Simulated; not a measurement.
# VSi2: energies, forces and stress near the listed structure

Aim: see how energy, forces, stress and gap of VSi2 answer to moves of single atoms, random distortions, further strains and shifts, other functionals. Nothing is relaxed unless a step says so.

Method: DFT PBE, scalar-relativistic, plane waves, PAW.

2 further runs of the same task are left out: 2 that didn't finish.

### Step 1. The starting structure

It takes space group P6_422 (No. 181, hexagonal). The conventional cell has a = 4.573 Å, b = 4.573 Å, c = 6.374 Å, α = 90.00°, β = 90.00°, γ = 120.00°. Around V (site symmetry 222) lie 10 Si at 2.51 to 2.67 Å. Si (site symmetry 2) is surrounded by 5 Si at 2.48 to 2.67 Å and 5 V at 2.51 to 2.67 Å.

Coordinates:

```
V Si
1.0
     4.57260    0.00000    0.00000
    -2.28630    3.95999    0.00000
     0.00000    0.00000    6.37440
V Si
3 6
Direct
  0.50000 0.00000 0.00000
  0.50000 0.50000 0.66667
  0.00000 0.50000 0.33333
  0.16260 0.32520 0.00000
  0.83740 0.16260 0.66667
  0.67480 0.83740 0.33333
  0.83740 0.67480 0.00000
  0.16260 0.83740 0.66667
  0.32520 0.16260 0.33333
```

The structure comes from the Crystallography Open Database.

### Step 2. A change within a subgroup

What differs from the listed cell: strain xx, yy, zz, yz, xz, xy = +1.8, +1.8, -7.2, +0.0, +0.0, +0.0 %; atoms moved by 0.03 Å root mean square, at most 0.05 Å.

input.yaml

```yaml
crystal:
  lattice:
    - [4.6563252931, 0.0, 0.0]
    - [-2.3281626466, 4.0324959921, 0.0]
    - [0.0, 0.0, 5.917419264]
  atoms:
    - { symbol: V, position: [0.5021432589, 0.0042865178, 0.0] }
    - { symbol: V, position: [0.5021432589, 0.4978567411, 0.6666666667] }
    - { symbol: V, position: [-0.0042865178, 0.4978567411, 0.3333333333] }
    - { symbol: Si, position: [0.1630444094, 0.3260888187, 0.0] }
    - { symbol: Si, position: [0.8435849225, 0.1564150775, 0.6666666667] }
    - { symbol: Si, position: [0.6739111813, 0.8369555906, 0.3333333333] }
    - { symbol: Si, position: [0.8435849225, 0.687169845, 0.0] }
    - { symbol: Si, position: [0.1630444094, 0.8369555906, 0.6666666667] }
    - { symbol: Si, position: [0.312830155, 0.1564150775, 0.3333333333] }
basis:
  ecutwfc: 420
kpoints:
  mp_grid: { grid: [9, 9, 6] }
hamiltonian:
  xc: pbe
scf:
  occupations: { method: gaussian, width: 0.1 }
output:
  forces: true
  stress: true
  eigenvalues: true
  write_density: true
  write_potential: true
  elf: true
  volumetric_format: npy
```

On the command line:

```
> dft run input.yaml --threads 2 --pin off --max-ram 2662MiB --backend cpu --events-out ev --progress --plain --runs-dir out
```

The program printed:

```text
Warning: RAYON_NUM_THREADS=2 ignored (pool sized by the plan → 2); use --threads N
Engine: dft, x86_64-unknown-linux-gnu
Pseudopotentials: kind: paw
Pseudopotential: V, paw, valence charge 13, recommended cutoff 420 eV (normal), V.paw
Pseudopotential: Si, paw, valence charge 4, recommended cutoff 420 eV (normal), Si.paw
Functional definition: PBE
  parameter kappa = 0.804
  parameter beta = 0.06672455060314922
  exchange = pbe_x(kappa = kappa, mu = beta*pi^2/3)
  correlation = pbe_c(beta = beta)
Crystal: 9 atoms, lattice volume = 111.109 Å³
Basis set: ecut = 420 eV, 2197 PW (Γ), exchange–correlation on 64×64×80 points (8 copies of the dense FFT grid, shifted against one another)
Bands: 41, of which v1, the nominal top of the filled ones, is band 32 counted from 1 (31 counted from 0)
Symmetry: 6 space group operations
Space group: P3112 (ITA 151), of the structure as read, at distance tolerance 4.8e-5 Å
k-points: 62 of 486 (time reversal used)
Non-local potential: V, projectors of the file, l = 0: 3, l = 1: 2, l = 2: 3, l = 3: 1
Non-local potential: Si, projectors of the file, l = 0: 2, l = 1: 2, l = 2: 2
PAW form: soft (Blöchl's): semilocal exchange-correlation on the pseudo side does not see the compensation charge
PAW one-centre angular grid: V, 590 points (default); XC on 64 Gauss nodes
PAW one-centre angular grid: Si, 110 points (default); XC on 64 Gauss nodes
Initial density: superposition of atomic densities (neutral atoms: chi_scale 0, normalization atom), corrected by the library's trained network
Initial wavefunctions: pseudopotential atomic-orbital guess
Functional: x = pbe(κ = 0.804, μ = 0.2195149727645171), c = pbe(β = 0.06672455060314922)
SCF iter   1: F=—  HF=-12555.569067 eV  |F-HF|=—  |Δ(HF+E_count)|=         —  Δρ=7.81e-3  dr2=5.22e-2  ethr=1.77e-3  ⟨swp⟩=6.7  Hψ=10758  notcnv=0
preconditioner: auto → Kerker (q_TF=auto, 2.482 Å⁻¹)  [metal: Δε(μ)=0.013 eV  Ē_g=6.635 eV  σ=0.100 eV  W_gap=0.07  n_scr=22 (ndim 8)  ℏωp=22.0 eV  f_vac=0.000  D(μ)=4.63/eV (n_scr^D=40)]
SCF iter   2: F=—  HF=-12555.563781 eV  |F-HF|=—  |Δ(HF+E_count)|=   5.29e-3  Δρ=3.42e-3  dr2=7.63e-3  ethr=8.29e-5  ⟨swp⟩=1.5  Hψ=3098  notcnv=0
SCF iter   3: F=—  HF=-12555.563193 eV  |F-HF|=—  |Δ(HF+E_count)|=   5.88e-4  Δρ=1.03e-3  dr2=8.95e-4  ethr=1.21e-5  ⟨swp⟩=2.5  Hψ=3560  notcnv=0
SCF iter   4: F=—  HF=-12555.563138 eV  |F-HF|=—  |Δ(HF+E_count)|=   5.50e-5  Δρ=1.49e-4  dr2=2.48e-5  ethr=1.42e-6  ⟨swp⟩=2.0  Hψ=3379  notcnv=0
SCF iter   5: F=—  HF=-12555.563145 eV  |F-HF|=—  |Δ(HF+E_count)|=   6.52e-6  Δρ=3.52e-5  dr2=1.01e-6  ethr=3.93e-8  ⟨swp⟩=2.0  Hψ=3421  notcnv=0
SCF iter   6: F=-12555.563145 eV  HF=-12555.563145 eV  |F-HF|=4.24e-8  |Δ(HF+E_count)|=   4.98e-9  Δρ=7.96e-6  dr2=6.78e-8  ethr=1.59e-10  ⟨swp⟩=13.1  Hψ=16759  notcnv=0
SCF 1 converged in 6 iterations: F = -12555.563145 eV  dr2 = 6.78e-8
SCF converged after 6 iterations
Free energy (F): -12555.563145 eV
Harris-Foulkes:  -12555.563145 eV  (|F-HF|=4.24e-8)
Internal energy: -12555.540217 eV  (E = F + TS)
E sigma→0 (E₀):  -12555.551681 eV
Entropy (-TS):   -0.022928 eV (-2.548 meV/atom)
Fermi energy:    14.567820 eV
--- Per-component energies (eV) ---
  E_band       = -325.921119
  E_kinetic    = 1286.413615
  E_local      = -3793.575792  (includes V_loc(G=0)·N_el)
  E_nonlocal   = 16.927860
  E_hartree    = 1788.061645
  E_xc         = -739.061933
  E_vxc        = -798.980398  (∫ρ·V_xc dr)
  E_paw        = -6417.473666  (= ΣΔE_a)
  E_vpaw       = -612.812855  (= ΣTr[D̂ρ^β])
  E_aug_tail   = 0.000829  (compensation charges beyond the density's cutoff)
  E_ewald      = -4696.832775
  E_smearing   = -0.022928  (= −TS)
  E_closure    = 0.000000  (closes the sum)
  Σ components = -12555.563145   (vs F -12555.563145, Δ=0.00e0)
--- Forces (eV/Å), atoms counted from 1 ---
  atom   1  V      0.00000000    -0.03509132    -0.00000000
  atom   2  V     -0.03038997     0.01754566     0.00000000
  atom   3  V      0.03038997     0.01754566     0.00000000
  atom   4  Si    -0.00000000     0.30914008    -0.00000000
  atom   5  Si    -0.37795644     0.21821325     0.00000000
  atom   6  Si    -0.26772316    -0.15457004     0.00000000
  atom   7  Si     0.00000000    -0.43642650     0.00000000
  atom   8  Si     0.26772316    -0.15457004     0.00000000
  atom   9  Si     0.37795644     0.21821325     0.00000000
  max |Σ_I F_I| component: 1.67e-16 eV/Å
--- Stress (GPa, compression-positive) ---
       -1.416180       0.000000       0.000000
        0.000000      -1.416180      -0.000000
        0.000000      -0.000000      34.919830
  P = ⅓ Tr σ = 10.6958 GPa (106.958 kbar)
--- Band table (eV; the first three rows and the last of 62) ---
  k-point 0: bands = ["-49.2779", "-49.2578", "-49.2578", "-23.2750", "-23.2011", "-23.2011", "-23.1942", "-23.1942", "-23.1396", "-23.1396", "-23.1188", "-23.1021", "0.7524", "4.5813", "4.5813", "8.0934", "8.5493", "8.5493", "9.1954", "9.1954", "10.4538", "11.4847", "11.4847", "11.6854", "11.8391", "11.9611", "11.9611", "12.6421", "12.6421", "12.6611", "13.1787", "13.1787", "15.1722", "16.6808", "16.8137", "16.8300", "16.8300", "17.1686", "17.1686", "17.9039", "17.9039"]
  k-point 1: bands = ["-49.2771", "-49.2621", "-49.2543", "-23.2717", "-23.2127", "-23.2127", "-23.1832", "-23.1816", "-23.1451", "-23.1325", "-23.1222", "-23.1040", "0.8712", "3.5125", "5.7238", "8.1926", "8.3390", "8.8101", "9.0592", "9.5348", "10.2536", "10.7055", "11.1322", "11.4743", "11.8753", "11.9371", "12.1232", "12.4873", "12.6361", "12.8224", "13.3323", "13.9761", "15.3229", "16.7688", "16.8072", "16.8235", "17.0065", "17.0800", "17.2729", "17.4344", "18.0506"]
  k-point 2: bands = ["-49.2747", "-49.2667", "-49.2521", "-23.2623", "-23.2307", "-23.2206", "-23.1726", "-23.1651", "-23.1487", "-23.1320", "-23.1245", "-23.1092", "1.2235", "2.5702", "6.8903", "8.2004", "8.4715", "9.0251", "9.1325", "9.2255", "9.8647", "10.4154", "10.5537", "10.9192", "11.8504", "12.1671", "12.2818", "12.4230", "12.5896", "12.9768", "13.2194", "14.9320", "15.5077", "16.7927", "16.8259", "16.8615", "16.9344", "17.1321", "17.5236", "17.6245", "18.0226"]
  k-point 61: bands = ["-49.2701", "-49.2646", "-49.2586", "-23.2623", "-23.2500", "-23.2255", "-23.1817", "-23.1630", "-23.1481", "-23.1243", "-23.1174", "-23.1029", "2.7634", "4.1365", "4.1710", "5.4178", "7.2059", "7.5100", "8.2301", "9.0785", "10.1237", "11.8321", "11.8331", "11.9906", "12.5208", "12.5373", "13.0791", "13.3478", "13.3694", "13.6058", "14.6797", "14.6834", "15.1303", "15.8993", "16.0940", "16.3362", "16.5616", "16.8615", "17.0537", "17.2780", "17.6834"]
```

Run time: 11 s. Hardware: 2 threads of an x86-64 CPU, shared host; peak memory 0.54 GiB.

Density in a lattice plane of the grid's cell (edges 4.66 and 4.66 Å, at 0.000 of the third edge), which holds V and Si.

Values in e/Å³, 12 rows by 12 columns:
```
 0.39  0.36  0.31  0.38  2.23  8.58  8.58  2.23  0.38  0.31  0.36  0.39
 0.40  0.40  0.32  0.36  1.09  2.10  1.09  0.36  0.32  0.40  0.40  0.32
 0.38  0.38  0.27  0.26  0.33  0.33  0.26  0.27  0.38  0.38  0.15  0.15
 0.40  0.31  0.24  0.25  0.26  0.25  0.24  0.31  0.40  0.20  0.06  0.20
 0.33  0.27  0.29  0.34  0.34  0.29  0.27  0.33  0.37  0.24  0.24  0.37
 0.28  0.33  0.39  0.39  0.39  0.33  0.28  0.32  0.38  0.40  0.38  0.32
 0.34  0.36  0.21  0.21  0.36  0.34  0.27  0.28  0.32  0.32  0.28  0.27
 0.40  0.19  0.05  0.19  0.40  0.31  0.24  0.24  0.25  0.24  0.24  0.31
 0.39  0.17  0.17  0.39  0.38  0.27  0.27  0.35  0.35  0.26  0.27  0.38
 0.41  0.35  0.41  0.39  0.31  0.38  1.33  2.59  1.33  0.38  0.31  0.39
 0.37  0.37  0.34  0.30  0.39  2.48  9.48  9.48  2.48  0.39  0.30  0.34
 0.34  0.33  0.29  0.30  1.23  9.05 16.78  9.05  1.23  0.30  0.29  0.33
```
Columns run along the first of these edges and rows up along the second, over one cell in 12 and 12 even steps from the bottom left corner. Atoms in the plane (fractional): V at (0.50, 0.00), Si at (0.16, 0.33), Si at (0.84, 0.69).

ELF in the same plane.

Values, 12 rows by 12 columns:
```
0.64 0.66 0.48 0.13 0.51 0.76 0.76 0.51 0.13 0.48 0.66 0.64
0.55 0.71 0.45 0.12 0.32 0.52 0.32 0.12 0.45 0.71 0.55 0.35
0.49 0.68 0.40 0.15 0.11 0.11 0.15 0.40 0.68 0.49 0.22 0.23
0.57 0.56 0.40 0.37 0.39 0.37 0.40 0.56 0.57 0.22 0.52 0.22
0.57 0.48 0.57 0.67 0.67 0.56 0.48 0.57 0.48 0.27 0.27 0.48
0.49 0.59 0.61 0.57 0.61 0.59 0.49 0.57 0.63 0.61 0.64 0.57
0.58 0.46 0.25 0.25 0.46 0.59 0.48 0.54 0.65 0.65 0.55 0.48
0.58 0.23 0.56 0.23 0.58 0.58 0.39 0.33 0.33 0.33 0.39 0.58
0.52 0.22 0.21 0.52 0.68 0.39 0.13 0.11 0.11 0.13 0.39 0.68
0.58 0.40 0.58 0.70 0.42 0.12 0.38 0.58 0.38 0.12 0.42 0.70
0.63 0.63 0.64 0.45 0.13 0.54 0.76 0.76 0.54 0.13 0.45 0.64
0.61 0.60 0.51 0.19 0.34 0.75 0.66 0.75 0.34 0.19 0.51 0.60
```
Columns run along the first of these edges and rows up along the second, over one cell in 12 and 12 even steps from the bottom left corner. Atoms in the plane (fractional): V at (0.50, 0.00), Si at (0.16, 0.33), Si at (0.84, 0.69).

Both are smooth fields of the valence electrons: close to the nuclei they are not physical.

The highest ELF values outside the cores: 0.79 on the Si–Si line, 1.2 Å from Si; 0.76 beside Si, off the lines to its neighbours, 0.9 Å from Si; 0.76 on the Si–V line, 0.9 Å from Si.

Sizes of the forces (eV/Å): V1 0.04, V2 0.04, V3 0.04, Si4 0.31, Si5 0.44, Si6 0.31, Si7 0.44, Si8 0.31, Si9 0.44.

### Step 3. Functional and cell changed: PBEsol

Against the listed cell: strain xx, yy, zz, yz, xz, xy = +1.5, +1.5, +10.5, +0.0, +0.0, +0.0 %; atoms moved by 0.25 Å root mean square, at most 0.31 Å.

input.yaml

```yaml
crystal:
  lattice:
    - [4.6426989422, 0.0, 0.0]
    - [-2.3213494711, 4.0206952261, 0.0]
    - [0.0, 0.0, 7.045815552]
  atoms:
    - { symbol: V, position: [0.5, 0.0, 0.0] }
    - { symbol: V, position: [0.5, 0.5, 0.6666666667] }
    - { symbol: V, position: [0.0, 0.5, 0.3333333333] }
    - { symbol: Si, position: [0.2012599873, 0.4025199746, 0.0] }
    - { symbol: Si, position: [0.7987400127, 0.2012599873, 0.6666666667] }
    - { symbol: Si, position: [0.5974800254, 0.7987400127, 0.3333333333] }
    - { symbol: Si, position: [0.7987400127, 0.5974800254, 0.0] }
    - { symbol: Si, position: [0.2012599873, 0.7987400127, 0.6666666667] }
    - { symbol: Si, position: [0.4025199746, 0.2012599873, 0.3333333333] }
basis:
  ecutwfc: 420
kpoints:
  mp_grid: { grid: [9, 9, 6] }
hamiltonian:
  xc: pbesol
scf:
  occupations: { method: gaussian, width: 0.1 }
output:
  forces: true
  stress: true
  eigenvalues: true
  populations: true
```

On the command line:

```
> dft run input.yaml --threads 2 --pin off --max-ram 2662MiB --backend cpu --events-out ev --progress --plain --runs-dir out
```

The program printed (excerpt; [...] marks lines left out):

```text
Warning: RAYON_NUM_THREADS=2 ignored (pool sized by the plan → 2); use --threads N
[...]
Pseudopotentials: kind: paw
Pseudopotential: V, paw, valence charge 13, recommended cutoff 420 eV (normal), V.paw
Pseudopotential: Si, paw, valence charge 4, recommended cutoff 420 eV (normal), Si.paw
Functional definition: PBEsol
[...]
Crystal: 9 atoms, lattice volume = 131.523 Å³
Basis set: ecut = 420 eV, 2549 PW (Γ), exchange–correlation on 64×64×96 points (8 copies of the dense FFT grid, shifted against one another)
Bands: 41, of which v1, the nominal top of the filled ones, is band 32 counted from 1 (31 counted from 0)
Symmetry: 12 space group operations
Space group: P6422 (ITA 181), of the structure as read, at distance tolerance 5.1e-5 Å
k-points: 48 of 486 (time reversal used)
[...]
  atom   1  V     -0.00000000     0.00000000     0.00000000
  atom   2  V      0.00000000     0.00000000    -0.00000000
  atom   3  V     -0.00000000    -0.00000000    -0.00000000
  atom   4  Si     0.00000000    -2.46468625     0.00000000
  atom   5  Si     2.13448091    -1.23234313    -0.00000000
  atom   6  Si     2.13448091     1.23234313     0.00000000
  atom   7  Si    -0.00000000     2.46468625     0.00000000
  atom   8  Si    -2.13448091     1.23234313     0.00000000
[...]
--- Stress (GPa, compression-positive) ---
       -5.042091       0.000000      -0.000000
        0.000000      -5.042091       0.000000
       -0.000000       0.000000     -27.587485
  P = ⅓ Tr σ = -12.5572 GPa (-125.572 kbar)
--- Band table (eV; the first three rows and the last of 48) ---
[...]
--- Löwdin populations: 9 sites ---
  site symbol       q [e]
     0      V     12.5663
     1      V     12.5663
     2      V     12.5663
     3     Si      4.0802
     4     Si      4.0802
     5     Si      4.0802
     6     Si      4.0802
     7     Si      4.0802
     8     Si      4.0802
  spilling = 0.013015 (of n_electrons = 63.000000)
```

Run time: 8.9 s. Hardware: 2 threads of an x86-64 CPU, shared host; peak memory 0.54 GiB.

Per atom:

```
atom  Löwdin electrons
  V1             12.57
  V2             12.57
  V3             12.57
 Si4              4.08
 Si5              4.08
 Si6              4.08
 Si7              4.08
 Si8              4.08
 Si9              4.08
```

The Löwdin counts miss 0.82 of the 63 electrons, which the atomic orbitals do not span, so they are no charges.

### Step 4. One atom moved

What differs from the listed cell: atom 8 (Si) moved by 0.15 Å.

input.yaml

```yaml
crystal:
  lattice:
    - [4.5726009694, 0.0, 0.0]
    - [-2.2863004847, 3.9599886008, 0.0]
    - [0.0, 0.0, 6.3744]
  atoms:
    - { symbol: V, position: [0.5, 0.0, 0.0] }
    - { symbol: V, position: [0.5, 0.5, 0.6666666667] }
    - { symbol: V, position: [0.0, 0.5, 0.3333333333] }
    - { symbol: Si, position: [0.1626, 0.3252, 0.0] }
    - { symbol: Si, position: [0.8374, 0.1626, 0.6666666667] }
    - { symbol: Si, position: [0.6748, 0.8374, 0.3333333333] }
    - { symbol: Si, position: [0.8374, 0.6748, 0.0] }
    - { symbol: Si, position: [0.1633596905, 0.8632687613, 0.6518605673] }
    - { symbol: Si, position: [0.3252, 0.1626, 0.3333333333] }
basis:
  ecutwfc: 420
kpoints:
  mp_grid: { grid: [9, 9, 6] }
hamiltonian:
  xc: pbe
scf:
  occupations: { method: gaussian, width: 0.1 }
output:
  forces: true
  stress: true
  eigenvalues: true
  populations: true
```

On the command line:

```
> dft run input.yaml --threads 2 --pin off --max-ram 2662MiB --backend cpu --events-out ev --progress --plain --runs-dir out
```

The program printed (excerpt; [...] marks lines left out):

```text
Warning: RAYON_NUM_THREADS=2 ignored (pool sized by the plan → 2); use --threads N
[...]
Pseudopotentials: kind: paw
Pseudopotential: V, paw, valence charge 13, recommended cutoff 420 eV (normal), V.paw
Pseudopotential: Si, paw, valence charge 4, recommended cutoff 420 eV (normal), Si.paw
Functional definition: PBE
[...]
Crystal: 9 atoms, lattice volume = 115.424 Å³
Basis set: ecut = 420 eV, 2271 PW (Γ), exchange–correlation on 64×64×90 points (8 copies of the dense FFT grid, shifted against one another)
Bands: 41, of which v1, the nominal top of the filled ones, is band 32 counted from 1 (31 counted from 0)
Symmetry: 1 space group operations
Space group: P1 (ITA 1), of the structure as read, at distance tolerance 4.9e-5 Å
k-points: 244 of 486 (time reversal used)
[...]
  atom   1  V     -0.14096051     0.01409093    -0.19193532
  atom   2  V     -0.10487737     0.29758351    -0.11315996
  atom   3  V     -0.02232378     0.02902398    -0.04923107
  atom   4  Si    -0.04455022     0.07522943    -0.03598015
  atom   5  Si    -0.29715958     0.31820977     0.10312587
  atom   6  Si    -0.10642470    -0.03902632    -0.10898414
  atom   7  Si     0.12781881     0.01818169    -0.17766337
  atom   8  Si     0.47258252    -1.07973687     1.18503003
[...]
--- Stress (GPa, compression-positive) ---
       -0.238061      -0.470630      -0.049179
       -0.470630      -0.183243      -0.650168
       -0.049179      -0.650168      -0.102743
  P = ⅓ Tr σ = -0.1747 GPa (-1.747 kbar)
--- Band table (eV; the first three rows and the last of 244) ---
[...]
--- Löwdin populations: 9 sites ---
  site symbol       q [e]
     0      V     12.6116
     1      V     12.6173
     2      V     12.6224
     3     Si      4.0635
     4     Si      4.0628
     5     Si      4.0579
     6     Si      4.0654
     7     Si      4.0528
     8     Si      4.0497
  spilling = 0.012646 (of n_electrons = 63.000000)
```

Run time: 42 s. Hardware: 2 threads of an x86-64 CPU, shared host; peak memory 1 GiB.

Per atom:

```
atom  Löwdin electrons
  V1             12.61
  V2             12.62
  V3             12.62
 Si4              4.06
 Si5              4.06
 Si6              4.06
 Si7              4.07
 Si8              4.05
 Si9              4.05
```

The Löwdin counts miss 0.80 of the 63 electrons, which the atomic orbitals do not span, so they are no charges.

Sizes of the forces (eV/Å): V1 0.24, V2 0.34, V3 0.06, Si4 0.09, Si5 0.45, Si6 0.16, Si7 0.22, Si8 1.67, Si9 0.72.

### Step 5. Another functional, on a distorted cell: LDA

What differs from the listed cell: strain xx, yy, zz, yz, xz, xy = -4.0, -4.0, -4.0, +0.0, +0.0, +0.0 %.

Changes to input.yaml since step 4:

```diff
@@ -2,5 +2,5 @@
   lattice:
-    - [4.5726009694, 0.0, 0.0]
-    - [-2.2863004847, 3.9599886008, 0.0]
-    - [0.0, 0.0, 6.3744]
+    - [4.3911601629, 0.0, 0.0]
+    - [-2.1955800814, 3.8028562532, 0.0]
+    - [0.0, 0.0, 6.121463808]
   atoms:
@@ -13,3 +13,3 @@
     - { symbol: Si, position: [0.8374, 0.6748, 0.0] }
-    - { symbol: Si, position: [0.1633596905, 0.8632687613, 0.6518605673] }
+    - { symbol: Si, position: [0.1626, 0.8374, 0.6666666667] }
     - { symbol: Si, position: [0.3252, 0.1626, 0.3333333333] }
@@ -20,3 +20,3 @@
 hamiltonian:
-  xc: pbe
+  xc: lda
 scf:
@@ -27,2 +27 @@
   eigenvalues: true
-  populations: true
```

On the command line:

```
> dft run input.yaml --threads 2 --pin off --max-ram 2662MiB --backend cpu --events-out ev --progress --plain --runs-dir out
```

The program printed (excerpt; [...] marks lines left out):

```text
Warning: RAYON_NUM_THREADS=2 ignored (pool sized by the plan → 2); use --threads N
[...]
Pseudopotentials: kind: paw
Pseudopotential: V, paw, valence charge 13, recommended cutoff 420 eV (normal), V.paw
Pseudopotential: Si, paw, valence charge 4, recommended cutoff 420 eV (normal), Si.paw
Functional definition: SPW92
[...]
Crystal: 9 atoms, lattice volume = 102.222 Å³
Basis set: ecut = 420 eV, 1995 PW (Γ)
Bands: 41, of which v1, the nominal top of the filled ones, is band 32 counted from 1 (31 counted from 0)
Symmetry: 12 space group operations
Space group: P6422 (ITA 181), of the structure as read, at distance tolerance 4.7e-5 Å
k-points: 48 of 486 (time reversal used)
[...]
SCF iter   1: F=—  HF=-12238.146080 eV  |F-HF|=—  |Δ(HF+E_count)|=         —  Δρ=1.02e-2  dr2=8.61e-2  ethr=1.77e-3  ⟨swp⟩=6.8  Hψ=8398  notcnv=0
[...]
SCF iter   6: F=-12238.129282 eV  HF=-12238.129282 eV  |F-HF|=5.96e-8  |Δ(HF+E_count)|=   2.88e-7  Δρ=9.62e-6  dr2=7.96e-8  ethr=1.59e-10  ⟨swp⟩=9.2  Hψ=8496  notcnv=0
[...]
SCF converged after 6 iterations
Free energy (F): -12238.129282 eV
[...]
E sigma→0 (E₀):  -12238.113706 eV
Entropy (-TS):   -0.031153 eV (-3.461 meV/atom)
Fermi energy:    15.750345 eV
[...]
--- Forces (eV/Å), atoms counted from 1 ---
  atom   1  V      0.00000000    -0.00000000     0.00000000
  atom   2  V     -0.00000000     0.00000000     0.00000000
  atom   3  V      0.00000000    -0.00000000    -0.00000000
  atom   4  Si     0.00000000     0.16446268    -0.00000000
  atom   5  Si    -0.14242886     0.08223134     0.00000000
  atom   6  Si    -0.14242886    -0.08223134    -0.00000000
  atom   7  Si    -0.00000000    -0.16446268     0.00000000
  atom   8  Si     0.14242886    -0.08223134    -0.00000000
[...]
--- Stress (GPa, compression-positive) ---
       14.918128      -0.000000       0.000000
       -0.000000      14.918128      -0.000000
        0.000000      -0.000000      18.322752
  P = ⅓ Tr σ = 16.0530 GPa (160.530 kbar)
--- Band table (eV; the first three rows and the last of 48) ---
[...]
```

It took 5.7 s on 2 threads of an x86-64 CPU, shared host; peak memory 0.48 GiB.

(Part 1 of 2 ends here.)
